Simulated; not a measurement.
# BaSrZr2O6: a trial structure relaxed

Aim: relax BaSrZr2O6 from this start, structure listed in a database for this formula (P4/mmm, No. 123), and see where it ends.

Computed with an electronic-structure code (DFT r2SCAN, scalar-relativistic, plane waves, PAW, unless a step's input says otherwise).

### 1 The system as given

Symmetry: P4/mmm, No. 123, tetragonal system. Conventional cell: a = 4.226 Å, b = 4.226 Å, c = 8.452 Å, α = 90.00°, β = 90.00°, γ = 90.00°. Ba (site symmetry 4/mmm) has 12 O at 2.99 to 3.02 Å in its first shell of neighbours. Sr (site symmetry 4/mmm) has 12 O at 2.95 to 2.99 Å in its first shell of neighbours. Zr (site symmetry 4mm) is surrounded by 6 O at 2.09 to 2.14 Å. Around O (site symmetry 2mm) lie 2 Zr at 2.11 Å and 2 Sr at 2.95 Å and 2 Ba at 3.02 Å. Around O (site symmetry 4/mmm) lie 2 Zr at 2.09 Å and 4 Sr at 2.99 Å. O (site symmetry 4/mmm) has 2 Zr at 2.14 Å and 4 Ba at 2.99 Å in its first shell of neighbours.

As a file:

```cif
data_structure
_symmetry_space_group_name_H-M 'P4/mmm'
_symmetry_Int_Tables_number 123
_cell_length_a 4.2264
_cell_length_b 4.2264
_cell_length_c 8.4520
_cell_angle_alpha 90.000
_cell_angle_beta 90.000
_cell_angle_gamma 90.000
_cell_volume 150.97
loop_
_atom_site_label
_atom_site_type_symbol
_atom_site_symmetry_multiplicity
_atom_site_Wyckoff_symbol
_atom_site_fract_x
_atom_site_fract_y
_atom_site_fract_z
_atom_site_occupancy
Ba1 Ba 1 c 0.50000 0.50000 0.00000 1
Sr1 Sr 1 d 0.50000 0.50000 0.50000 1
Zr1 Zr 2 g 0.00000 0.00000 0.74690 1
O1 O 4 i 0.50000 0.00000 0.74437 1
O2 O 1 b 0.00000 0.00000 0.50000 1
O3 O 1 a 0.00000 0.00000 0.00000 1
```

### 2 Quick check of gap, pressure and forces

input.yaml

```yaml
crystal:
  lattice:
    - [4.22640983, 0.0, 0.0]
    - [0.0, 4.22640983, 0.0]
    - [0.0, 0.0, 8.45195179]
  atoms:
    - { symbol: Ba, position: [0.5, 0.5, 0.0] }
    - { symbol: Sr, position: [0.5, 0.5, 0.5] }
    - { symbol: Zr, position: [0.0, 0.0, 0.74689508] }
    - { symbol: Zr, position: [0.0, 0.0, 0.25310492] }
    - { symbol: O, position: [0.5, 0.0, 0.74436961] }
    - { symbol: O, position: [0.5, 0.0, 0.25563039] }
    - { symbol: O, position: [0.0, 0.0, 0.5] }
    - { symbol: O, position: [0.0, 0.0, 0.0] }
    - { symbol: O, position: [0.0, 0.5, 0.74436961] }
    - { symbol: O, position: [0.0, 0.5, 0.25563039] }
basis:
  ecutwfc: 500
kpoints:
  mp_grid: { grid: [4, 4, 2] }
hamiltonian:
  xc: r2scan
scf:
  occupations: { method: gaussian, width: 0.1 }
  lower_state_search: "off"
output:
  forces: true
  stress: true
  eigenvalues: true
```

Started as:

```sh
$ dft run input.yaml --threads 1 --pin off --max-ram 2560MiB --backend cpu --events-out ev --progress --plain --runs-dir out
```

The program printed, shortened:

```text
Warning: RAYON_NUM_THREADS=1 ignored (pool sized by the plan → 1); use --threads N
[...]
Pseudopotentials: kind: paw
Pseudopotential: Ba, paw, valence charge 10, recommended cutoff 500 eV (meta_gga), Ba.paw
Pseudopotential: Sr, paw, valence charge 10, recommended cutoff 500 eV (meta_gga), Sr.paw
Pseudopotential: Zr, paw, valence charge 12, recommended cutoff 500 eV (meta_gga), Zr.paw
Pseudopotential: O, paw, valence charge 6, recommended cutoff 500 eV (meta_gga), O.paw
Functional definition: r2SCAN
[...]
Crystal: 10 atoms, lattice volume = 150.973 Å³
Basis set: ecut = 500 eV, 3871 PW (Γ), exchange–correlation on 128×128×256 points (64 copies of the dense FFT grid, shifted against one another)
[...]
E sigma→0 (E₀):  -21341.130045 eV
Fermi energy:    10.478229 eV
[...]
--- Forces (eV/Å), atoms counted from 1 ---
  atom   1  Ba    -0.00000000    -0.00000000    -0.00000000
  atom   2  Sr     0.00000000     0.00000000     0.00000000
  atom   3  Zr     0.00000000     0.00000000    -0.02660629
  atom   4  Zr     0.00000000     0.00000000     0.02660629
  atom   5  O     -0.00000000     0.00000000    -0.02479680
  atom   6  O      0.00000000     0.00000000     0.02479680
  atom   7  O      0.00000000     0.00000000     0.00000000
  atom   8  O     -0.00000000     0.00000000     0.00000000
[...]
--- Stress (GPa, compression-positive) ---
       -5.449400       0.000000      -0.000000
        0.000000      -5.449400      -0.000000
       -0.000000       0.000000      -5.451505
  P = ⅓ Tr σ = -5.4501 GPa (-54.501 kbar)
--- Band table (eV; the first three rows and the last of 12) ---
[...]
```

It took 26 s on 1 thread of Arm Neoverse N1, shared host; peak memory 0.72 GiB.

The probe gives pressure -5.5 GPa, largest force 0.03 eV/Å, gap on this mesh 3.71 eV. Stress or forces are large, so a loose relaxation on a coarse mesh comes first.

(Part 1 of 3 ends here.)
